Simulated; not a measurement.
MoRu:

```
CELL_PARAMETERS angstrom
2.77741 0.00000 0.00000
-1.38871 2.40531 0.00000
0.00000 0.00000 4.46371
ATOMIC_POSITIONS crystal
Ru 0.33333 0.66667 0.50000
Mo 0.66667 0.33333 0.00000
```

The cell comes from a database or a generator and needn't be the stable form of this composition.

| Property | Result |
| --- | --- |
| Program | unnamed code |
| Task | relaxation of cell and atoms |
| Functional | PBEsol0 |
| Potentials or basis | built-in PAW |
| Cutoff | 420 eV (not typed: the program's choice for these potentials) |
| k mesh | 6 × 6 × 3 |
| Occupations | fermi-dirac, width 0.05 eV |
| Spin | no spin polarisation |

At the start: volume 14.91 Å³/atom.

Q: Where does the relaxation end?

A: It ends after 6 steps and the volume is 13.88 Å³/atom (-6.9 %); space group P-6m2 (No. 187, to 0.05 Å).

Step by step:
```csv
step,energy change (eV),largest force (eV/Å),volume (Å³)
1,0.0000,0.0000,29.82
2,-0.0580,0.0000,26.27
3,-0.1486,0.0000,27.95
4,-0.1503,0.0000,27.76
5,-0.1503,0.0000,27.75
6,-0.1497,0.0000,27.75
```

Final structure:
```
CELL_PARAMETERS angstrom
2.69550 0.00000 0.00000
-1.34775 2.33437 0.00000
0.00000 0.00000 4.41068
ATOMIC_POSITIONS crystal
Ru 0.33333 0.66667 0.50000
Mo 0.66667 0.33333 0.00000
```

Caveat: the k mesh is coarse (spacing up to 0.47 Å⁻¹), so the values aren't converged, least of all with exact exchange; the plane-wave basis is chosen anew once the cell has moved, so the energies of steps on either side of that aren't comparable; the PAW data sets come from PBE, with cores solved anew for the run's functional, which leaves a small shift of forces and pressure.

Run time: the PBEsol0 cell relaxation behind this (2 atoms in its input) took 1.7 min of wall time on one NVIDIA H100 GPU, with 2 threads of AMD EPYC 7R13 (Zen 3). The host was shared, and the program was a development build.
